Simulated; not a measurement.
# C6H15B: a spread of methods and bases, part 2 of 2

Gaussian basis; the settings change from run to run.

## Step 6: HSE06/aug-pcseg-2

This run has density fitting with cc-pVTZ-jkfit, D4 dispersion.

Input file in.yaml:

```yaml
crystal:
  periodic: [false, false, false]
  atoms:
    - {symbol: C, position_ang: [2.160456, 0.234704, 1.280789]}
    - {symbol: C, position_ang: [1.187497, -0.754628, 0.655189]}
    - {symbol: B, position_ang: [-0.106659, -0.205685, -0.045699]}
    - {symbol: C, position_ang: [-1.261501, -1.213693, -0.400453]}
    - {symbol: C, position_ang: [-2.311642, -1.145566, 0.719732]}
    - {symbol: C, position_ang: [-0.258258, 1.307071, -0.444686]}
    - {symbol: C, position_ang: [0.431372, 1.496926, -1.806808]}
    - {symbol: H, position_ang: [2.509870, 0.969940, 0.551179]}
    - {symbol: H, position_ang: [3.043282, -0.260962, 1.692744]}
    - {symbol: H, position_ang: [1.690040, 0.791863, 2.095509]}
    - {symbol: H, position_ang: [1.696436, -1.336327, -0.132247]}
    - {symbol: H, position_ang: [0.897007, -1.526135, 1.381491]}
    - {symbol: H, position_ang: [-0.904579, -2.245339, -0.490529]}
    - {symbol: H, position_ang: [-1.745668, -0.950002, -1.348020]}
    - {symbol: H, position_ang: [-3.149441, -1.818630, 0.522658]}
    - {symbol: H, position_ang: [-2.719269, -0.136465, 0.826200]}
    - {symbol: H, position_ang: [-1.885463, -1.429716, 1.686225]}
    - {symbol: H, position_ang: [-1.309232, 1.600496, -0.540156]}
    - {symbol: H, position_ang: [0.205850, 1.982738, 0.280881]}
    - {symbol: H, position_ang: [-0.011632, 0.854522, -2.573141]}
    - {symbol: H, position_ang: [1.496761, 1.256182, -1.755407]}
    - {symbol: H, position_ang: [0.344785, 2.528727, -2.155472]}
basis:
  gaussian: {orbitals: aug-pcseg-2, fitting: {mean_field: cc-pVTZ-jkfit}}
hamiltonian: {xc: {name: HSE06}, dispersion: d4}
output: {forces: true}
```

The run is started by

```bash
$ dft run in.yaml --threads 2 --pin off --events-out ev --progress --plain --max-ram 22528MiB --backend cuda --devices 0, --max-vram 18GiB
```

What it wrote:

```text
Functional definition: HSE06
  name "HSE06"
  cite "Heyd, Scuseria & Ernzerhof, J. Chem. Phys. 118, 8207 (2003) doi:10.1063/1.1564060"
  cite "Krukau, Vydrov, Izmaylov & Scuseria, J. Chem. Phys. 125, 224106 (2006) doi:10.1063/1.2404663"
  cite "Heyd & Scuseria, J. Chem. Phys. 120, 7274 (2004) doi:10.1063/1.1668634"
  cite "Ernzerhof & Perdew, J. Chem. Phys. 109, 3313 (1998) doi:10.1063/1.476928"
  cite "Perdew, Burke & Ernzerhof, Phys. Rev. Lett. 77, 3865 (1996) doi:10.1103/PhysRevLett.77.3865"
  parent pbe
  parameter a = 0.25
  parameter omega = 0.11/bohr
  # The whole range is PBE's own exchange, as in plane waves. The composition of these papers is wPBEh.
  exchange = pbe_x - a*pbe_x_sr(omega) + a*exact_x_sr(omega)
  correlation = pbe_c
1003 factors; integrals over basis functions are off by at most 7.8e-1 eV
1003 factors; integrals over basis functions are off by at most 8.6e-6 eV
mean field evaluation 1: about -7112.0987 eV, gradient 1.0e2 eV
mean field evaluation 2: about -7088.0928 eV, gradient 1.3e2 eV
mean field evaluation 4: about -7136.6082 eV, gradient 7.1e0 eV
mean field evaluation 8: about -7136.7384 eV, gradient 9.3e-2 eV
mean field evaluation 16: about -7136.7384 eV, gradient 1.7e-5 eV
mean field -7136.73838698 eV, -262.2702982665 hartree, gradient 1.8e-5 eV, S^2 0.000000; 0 other end points of the search recorded, 2 dependent functions left out
the calculation of the forces begins
reference -7136.73847548 eV, -262.2703015188 hartree; 28, 28 occupied and 637, 637 virtual orbitals, 1003 factors
Total energy: -7137.10736304 eV, -262.2838578868 hartree
Atom 0 at     2.160456     0.234704     1.280789 Å, force     0.021040     0.018345     0.012295 eV/Å
Atom 1 at     1.187497    -0.754628     0.655189 Å, force    -0.001883    -0.020647    -0.005671 eV/Å
Atom 2 at    -0.106659    -0.205685    -0.045699 Å, force    -0.001280    -0.001692    -0.000081 eV/Å
Atom 3 at    -1.261501    -1.213693    -0.400453 Å, force     0.007945    -0.013203    -0.028217 eV/Å
Atom 4 at    -2.311642    -1.145566     0.719732 Å, force    -0.021959     0.003505     0.027419 eV/Å
Atom 5 at    -0.258258     1.307071    -0.444686 Å, force    -0.017931     0.013661     0.026140 eV/Å
Atom 6 at     0.431372     1.496926    -1.806808 Å, force     0.018382     0.002285    -0.033094 eV/Å
Atom 7 at     2.509870     0.969940     0.551179 Å, force    -0.008377    -0.018475     0.022159 eV/Å
Atom 8 at     3.043282    -0.260962     1.692744 Å, force    -0.021257     0.015685    -0.008944 eV/Å
Atom 9 at     1.690040     0.791863     2.095509 Å, force     0.015036    -0.012954    -0.022004 eV/Å
Atom 10 at     1.696436    -1.336327    -0.132247 Å, force    -0.013207     0.009131     0.019632 eV/Å
Atom 11 at     0.897007    -1.526135     1.381491 Å, force     0.004903     0.014284    -0.019233 eV/Å
Atom 12 at    -0.904579    -2.245339    -0.490529 Å, force    -0.008586     0.024198    -0.000310 eV/Å
Atom 13 at    -1.745668    -0.950002    -1.348020 Å, force     0.012584    -0.007933     0.020555 eV/Å
Atom 14 at    -3.149441    -1.818630     0.522658 Å, force     0.019503     0.017922     0.007454 eV/Å
Atom 15 at    -2.719269    -0.136465     0.826200 Å, force     0.008863    -0.028929    -0.000613 eV/Å
Atom 16 at    -1.885463    -1.429716     1.686225 Å, force    -0.014028     0.007950    -0.024976 eV/Å
Atom 17 at    -1.309232     1.600496    -0.540156 Å, force     0.024799    -0.006624     0.003994 eV/Å
Atom 18 at     0.205850     1.982738     0.280881 Å, force    -0.011910    -0.016977    -0.017462 eV/Å
Atom 19 at    -0.011632     0.854522    -2.573141 Å, force     0.013472     0.019268     0.018783 eV/Å
Atom 20 at     1.496761     1.256182    -1.755407 Å, force    -0.029597     0.007716    -0.003953 eV/Å
Atom 21 at     0.344785     2.528727    -2.155472 Å, force     0.003487    -0.026513     0.006130 eV/Å
Dipole moment:    -0.006438    -0.012036    -0.018640 e Å
```

It took 8.5 s on 1 × H100 (card shared with other runs) with 2 threads of AMD EPYC 7R13, shared host; peak host memory 1.3 GiB.

Largest force 0.038 eV/Å, dipole 0.11 D.

## Step 7: SVWN5/aug-cc-pVTZ

Set apart from the defaults: charge +1, multiplicity 2, coordinates scaled by 1.25.

Input file in.yaml:

```yaml
crystal:
  periodic: [false, false, false]
  atoms:
    - {symbol: C, position_ang: [2.700570, 0.293380, 1.600986]}
    - {symbol: C, position_ang: [1.484371, -0.943285, 0.818987]}
    - {symbol: B, position_ang: [-0.133324, -0.257107, -0.057123]}
    - {symbol: C, position_ang: [-1.576877, -1.517117, -0.500566]}
    - {symbol: C, position_ang: [-2.889553, -1.431958, 0.899666]}
    - {symbol: C, position_ang: [-0.322822, 1.633839, -0.555858]}
    - {symbol: C, position_ang: [0.539215, 1.871157, -2.258510]}
    - {symbol: H, position_ang: [3.137337, 1.212424, 0.688973]}
    - {symbol: H, position_ang: [3.804102, -0.326203, 2.115931]}
    - {symbol: H, position_ang: [2.112550, 0.989829, 2.619386]}
    - {symbol: H, position_ang: [2.120545, -1.670409, -0.165309]}
    - {symbol: H, position_ang: [1.121259, -1.907669, 1.726864]}
    - {symbol: H, position_ang: [-1.130724, -2.806674, -0.613161]}
    - {symbol: H, position_ang: [-2.182085, -1.187502, -1.685025]}
    - {symbol: H, position_ang: [-3.936801, -2.273287, 0.653323]}
    - {symbol: H, position_ang: [-3.399086, -0.170581, 1.032750]}
    - {symbol: H, position_ang: [-2.356829, -1.787145, 2.107781]}
    - {symbol: H, position_ang: [-1.636540, 2.000620, -0.675195]}
    - {symbol: H, position_ang: [0.257312, 2.478422, 0.351101]}
    - {symbol: H, position_ang: [-0.014540, 1.068153, -3.216426]}
    - {symbol: H, position_ang: [1.870951, 1.570228, -2.194259]}
    - {symbol: H, position_ang: [0.430981, 3.160909, -2.694340]}
basis:
  gaussian: {orbitals: aug-cc-pVTZ}
total_charge: 1
magnetization: {spin_polarized: true, initial_magnetization: 1}
hamiltonian: {xc: {name: SVWN5}}
```

Same command.

What it wrote:

```text
Functional definition: SVWN5
  name "SVWN5"
  cite "Dirac, Proc. Camb. Phil. Soc. 26, 376 (1930) doi:10.1017/S0305004100016108"
  cite "Slater, Phys. Rev. 81, 385 (1951) doi:10.1103/PhysRev.81.385"
  cite "Vosko, Wilk & Nusair, Can. J. Phys. 58, 1200 (1980) doi:10.1139/p80-159"
  exchange = slater_x
  correlation = vwn5_c
2377 factors; their error is unknown
mean field evaluation 1: about -7016.2306 eV, gradient 7.8e1 eV
mean field evaluation 2: about -6897.7192 eV, gradient 1.4e2 eV
mean field evaluation 4: about -7041.1399 eV, gradient 3.7e1 eV
mean field evaluation 8: about -7049.2900 eV, gradient 7.5e0 eV
mean field evaluation 16: about -7049.5812 eV, gradient 4.6e0 eV
mean field evaluation 32: about -7049.6896 eV, gradient 1.9e-5 eV
mean field evaluation 64: about -7048.7759 eV, gradient 2.5e0 eV
mean field -7049.68958705 eV, -259.0713138728 hartree, gradient 2.3e-6 eV, S^2 0.751636; 8 other end points of the search recorded, 0 dependent functions left out
reference -7049.68967764 eV, -259.0713172018 hartree; 28, 27 occupied and 639, 640 virtual orbitals, 2377 factors
Total energy: -7049.68967764 eV, -259.0713172018 hartree
```

Wall time 42 s (1 × H100 (card shared with other runs) with 2 threads of AMD EPYC 7R13, shared host); peak host memory 1.4 GiB.

⟨S²⟩ 0.752.

## Step 8: RPA/x2c-TZVPPall

Options: charge +1, multiplicity 2, restricted open-shell orbitals, atoms shaken by 0.08 Å, density fitting with def2-universal-jkfit, the search for lower states set to light.

Input file in.yaml:

```yaml
crystal:
  periodic: [false, false, false]
  atoms:
    - {symbol: C, position_ang: [2.315858, 0.180485, 1.309607]}
    - {symbol: C, position_ang: [1.156293, -0.794457, 0.607083]}
    - {symbol: B, position_ang: [0.050982, -0.161965, 0.116850]}
    - {symbol: C, position_ang: [-1.272348, -1.096274, -0.390452]}
    - {symbol: C, position_ang: [-2.279174, -1.110986, 0.654907]}
    - {symbol: C, position_ang: [-0.194449, 1.423385, -0.397140]}
    - {symbol: C, position_ang: [0.366912, 1.501645, -1.801711]}
    - {symbol: H, position_ang: [2.457271, 0.978192, 0.549487]}
    - {symbol: H, position_ang: [3.125634, -0.335314, 1.623171]}
    - {symbol: H, position_ang: [1.677135, 0.973585, 2.081239]}
    - {symbol: H, position_ang: [1.726842, -1.099732, -0.256627]}
    - {symbol: H, position_ang: [0.811801, -1.581134, 1.410550]}
    - {symbol: H, position_ang: [-1.008639, -2.282858, -0.553029]}
    - {symbol: H, position_ang: [-1.828632, -0.901715, -1.304781]}
    - {symbol: H, position_ang: [-3.061514, -1.803906, 0.533477]}
    - {symbol: H, position_ang: [-2.745789, -0.267269, 0.840229]}
    - {symbol: H, position_ang: [-1.912435, -1.350118, 1.620214]}
    - {symbol: H, position_ang: [-1.253396, 1.499048, -0.624419]}
    - {symbol: H, position_ang: [0.409402, 1.941499, 0.285328]}
    - {symbol: H, position_ang: [0.051633, 0.781305, -2.531741]}
    - {symbol: H, position_ang: [1.484826, 1.190019, -1.851829]}
    - {symbol: H, position_ang: [0.333611, 2.556149, -2.092343]}
basis:
  gaussian: {orbitals: x2c-TZVPPall, fitting: {mean_field: def2-universal-jkfit}}
total_charge: 1
magnetization: {spin_polarized: false, initial_magnetization: 1}
hamiltonian: {xc: {name: HF}}
correlation: {method: rpa}
scf: {lower_state_search: light}
```

The command is unchanged.

What it wrote:

```text
Functional definition: HF
  name "HF"
  cite "Fock, Z. Phys. 61, 126 (1930) doi:10.1007/BF01340294"
  parent pbe
  exchange = exact_x
  correlation = 0
795 factors; integrals over basis functions are off by at most 1.0e0 eV
mean field evaluation 1: about -7076.4901 eV, gradient 5.4e1 eV
mean field evaluation 2: about -7083.2818 eV, gradient 2.2e1 eV
mean field evaluation 4: about -7084.6900 eV, gradient 1.4e0 eV
mean field evaluation 8: about -7084.7088 eV, gradient 3.8e-3 eV
mean field evaluation 16: about -7084.3874 eV, gradient 4.4e0 eV
mean field -7084.70881472 eV, -260.3582467528 hartree, gradient 2.0e-6 eV, S^2 0.750000; 3 other end points of the search recorded, 0 dependent functions left out
mean field evaluation 32: about -7083.4915 eV, gradient 8.3e0 eV
7 core orbitals not correlated: weight in the atoms' cores, before any rotation towards them, 1.000 or more for the frozen orbitals, at most 0.000 for the correlated occupied ones
reference -7084.70881472 eV, -260.3582467528 hartree; 21, 20 occupied and 399, 400 virtual orbitals, 795 factors
Total energy: -7123.65023581 eV, -261.7893175825 hartree
Relativity: scalar
```

Wall time 13 s (1 × H100 (card shared with other runs) with 2 threads of AMD EPYC 7R13, shared host); peak host memory 1.4 GiB.

## Step 9: wB97M-V/pcseg-2

This run has the search for lower states set to full.

Input file in.yaml:

```yaml
crystal:
  periodic: [false, false, false]
  atoms:
    - {symbol: C, position_ang: [2.160456, 0.234704, 1.280789]}
    - {symbol: C, position_ang: [1.187497, -0.754628, 0.655189]}
    - {symbol: B, position_ang: [-0.106659, -0.205685, -0.045699]}
    - {symbol: C, position_ang: [-1.261501, -1.213693, -0.400453]}
    - {symbol: C, position_ang: [-2.311642, -1.145566, 0.719732]}
    - {symbol: C, position_ang: [-0.258258, 1.307071, -0.444686]}
    - {symbol: C, position_ang: [0.431372, 1.496926, -1.806808]}
    - {symbol: H, position_ang: [2.509870, 0.969940, 0.551179]}
    - {symbol: H, position_ang: [3.043282, -0.260962, 1.692744]}
    - {symbol: H, position_ang: [1.690040, 0.791863, 2.095509]}
    - {symbol: H, position_ang: [1.696436, -1.336327, -0.132247]}
    - {symbol: H, position_ang: [0.897007, -1.526135, 1.381491]}
    - {symbol: H, position_ang: [-0.904579, -2.245339, -0.490529]}
    - {symbol: H, position_ang: [-1.745668, -0.950002, -1.348020]}
    - {symbol: H, position_ang: [-3.149441, -1.818630, 0.522658]}
    - {symbol: H, position_ang: [-2.719269, -0.136465, 0.826200]}
    - {symbol: H, position_ang: [-1.885463, -1.429716, 1.686225]}
    - {symbol: H, position_ang: [-1.309232, 1.600496, -0.540156]}
    - {symbol: H, position_ang: [0.205850, 1.982738, 0.280881]}
    - {symbol: H, position_ang: [-0.011632, 0.854522, -2.573141]}
    - {symbol: H, position_ang: [1.496761, 1.256182, -1.755407]}
    - {symbol: H, position_ang: [0.344785, 2.528727, -2.155472]}
basis:
  gaussian: {orbitals: pcseg-2}
hamiltonian: {xc: {name: wB97M-V}}
scf: {lower_state_search: full}
```

Launched as before.

What it wrote:

```text
Functional definition: wB97M-V
  name "wB97M-V"
  cite "Mardirossian & Head-Gordon, J. Chem. Phys. 144, 214110 (2016) doi:10.1063/1.4952647"
  cite "Becke, J. Chem. Phys. 107, 8554 (1997) doi:10.1063/1.475007"
  cite "Vydrov & Van Voorhis, J. Chem. Phys. 133, 244103 (2010) doi:10.1063/1.3521275"
  # Of w^i u^j: cxij and so on, Table III.
  parameter omega = 0.3/bohr
  parameter cx = 0.15
  parameter cx01 = 1.007
  parameter cx10 = 0.259
  parameter css00 = 0.443
  parameter css04 = -1.437
  parameter css10 = -4.535
  parameter css20 = -3.390
  parameter css43 = 4.278
  parameter cos00 = 1.000
  parameter cos10 = 1.358
  parameter cos20 = 2.924
  parameter cos21 = -8.812
  parameter cos60 = -1.390
  parameter cos61 = 9.142
  parameter b = 6.0
  parameter c = 0.01
  gx(w, u) = 1 - cx + cx01*u + cx10*w
  gss(w, u) = css00 + css04*u^4 + css10*w + css20*w^2 + css43*w^4*u^3
  gos(w, u) = cos00 + cos10*w + (cos20 + cos21*u)*w^2 + (cos60 + cos61*u)*w^6
  exchange = spin_sum(e_x_unif_sr(omega)*gx(b97_w, b97_u_x)) + cx*exact_x_sr(omega) + exact_x_lr(omega)
  correlation = spin_sum(e_c_pw_mod_same_spin*gss(b97_w, b97_u_same))
      + integral(e_c_pw_mod_opposite_spin*gos(b97_w_opposite, b97_u_opposite)) + vv10(b, c)
1918 factors; their error is unknown
593 factors; integrals over basis functions are off by at most 5.6e-6 eV
mean field evaluation 1: about -7130.2799 eV, gradient 7.1e1 eV
mean field evaluation 2: about -7135.3746 eV, gradient 5.2e1 eV
mean field evaluation 4: about -7141.8254 eV, gradient 9.0e-1 eV
mean field evaluation 8: about -7141.7615 eV, gradient 6.8e-1 eV
mean field evaluation 16: about -7141.7620 eV, gradient 3.9e-5 eV
mean field -7141.76201946 eV, -262.4549133549 hartree, gradient 3.9e-5 eV, S^2 0.000000; 0 other end points of the search recorded, 0 dependent functions left out
reference -7141.76210052 eV, -262.4549163337 hartree; 28, 28 occupied and 392, 392 virtual orbitals, 1918 factors
Total energy: -7141.76210052 eV, -262.4549163337 hartree
```

It took 8 s on 1 × H100 (card shared with other runs) with 2 threads of AMD EPYC 7R13, shared host.

## Step 10: r2SCAN50/6-31++G**

Set apart from the defaults: D3(BJ) with three-body dispersion, relativity set to none.

in.yaml: that of step 9 with these lines changed.

```diff
@@ -26,4 +26,3 @@
 basis:
-  gaussian: {orbitals: pcseg-2}
-hamiltonian: {xc: {name: wB97M-V}}
-scf: {lower_state_search: full}
+  gaussian: {orbitals: "6-31++G**"}
+hamiltonian: {xc: {name: r2SCAN50}, dispersion: d3bjatm, pseudopotentials: {relativity: none}}
```

The run is started by

```bash
$ dft run in.yaml --threads 2 --pin off --events-out ev --progress --plain --max-ram 22528MiB --backend cpu
```

What it wrote:

```text
Functional definition: r2SCAN50
  name "r2SCAN50"
  cite "Bursch, Neugebauer, Ehlert & Grimme, J. Chem. Phys. 156, 134105 (2022) doi:10.1063/5.0086040"
  cite "Furness, Kaplan, Ning, Perdew & Sun, J. Phys. Chem. Lett. 11, 8208 (2020) doi:10.1021/acs.jpclett.0c02405"
  cite "Furness, Kaplan, Ning, Perdew & Sun, J. Phys. Chem. Lett. 11, 9248 (2020) doi:10.1021/acs.jpclett.0c03077"
  parent r2scan
  parameter a = 0.5
  parameter k0 = 0.174
  parameter k1 = 0.065
  parameter a1 = 4.9479
  exchange = (1 - a)*r2scan_x(k0 = k0, k1 = k1, a1 = a1) + a*exact_x
  correlation = r2scan_c
2420 factors; their error is unknown
mean field evaluation 1: about -7124.9404 eV, gradient 7.6e1 eV
mean field evaluation 2: about -7129.6969 eV, gradient 6.1e1 eV
mean field evaluation 4: about -7139.0167 eV, gradient 1.2e0 eV
mean field evaluation 8: about -7138.9889 eV, gradient 3.7e-1 eV
mean field evaluation 16: about -7138.9892 eV, gradient 3.4e-5 eV
mean field -7138.98917879 eV, -262.3530133400 hartree, gradient 3.4e-5 eV, S^2 0.000000; 0 other end points of the search recorded, 0 dependent functions left out
reference -7138.98920630 eV, -262.3530143508 hartree; 28, 28 occupied and 195, 195 virtual orbitals, 2420 factors
Total energy: -7139.17383381 eV, -262.3597992867 hartree
```

It took 7.5 s on 2 threads of AMD EPYC 7R13, shared host.

## Step 11: All runs side by side

```csv
level,charge,multiplicity,geometry,functions,energy (eV),time
revPBE0/6-31++G**,1,2,shaken,223,-7120.635,16 s
rPW86-PBE/def2-SVP,0,1,relaxed,173,-7158.090,8 s
wB97X/aug-cc-pVDZ,0,1,relaxed,296,-7142.670,3.1 s
r2SCAN0/aug-cc-pVTZ,0,1,shaken,667,-7122.081,31 s
HSE06/aug-pcseg-2,0,1,relaxed,667,-7137.107,8.5 s
SVWN5/aug-cc-pVTZ,1,2,scaled,667,-7049.690,42 s
RPA/x2c-TZVPPall,1,2,shaken,427,-7123.650,13 s
wB97M-V/pcseg-2,0,1,relaxed,420,-7141.762,8 s
r2SCAN50/6-31++G**,0,1,relaxed,223,-7139.174,7.5 s
```

## Step 12: Summary of results

What follows sums up all 2 parts.

```
                                         quantity                     value
                                             runs                         9
                                         quickest  wB97X/aug-cc-pVDZ, 3.1 s
                                          slowest   SVWN5/aug-cc-pVTZ, 42 s
spread of total energies, same state and geometry                   21.0 eV
                  dipole, same state and geometry            0.11 to 0.12 D
```

What this shows: Run time spans a factor of 13, from wB97X/aug-cc-pVDZ to SVWN5/aug-cc-pVTZ. The jobs differ in tasks and options as well as level. The totals spread over 21 eV; they can't be compared across methods or bases. At the PBE0-D4/def2-TZVP geometry and in the same state, the sound runs without point charges leave forces up to 0.50 eV/Å (rPW86-PBE/def2-SVP).
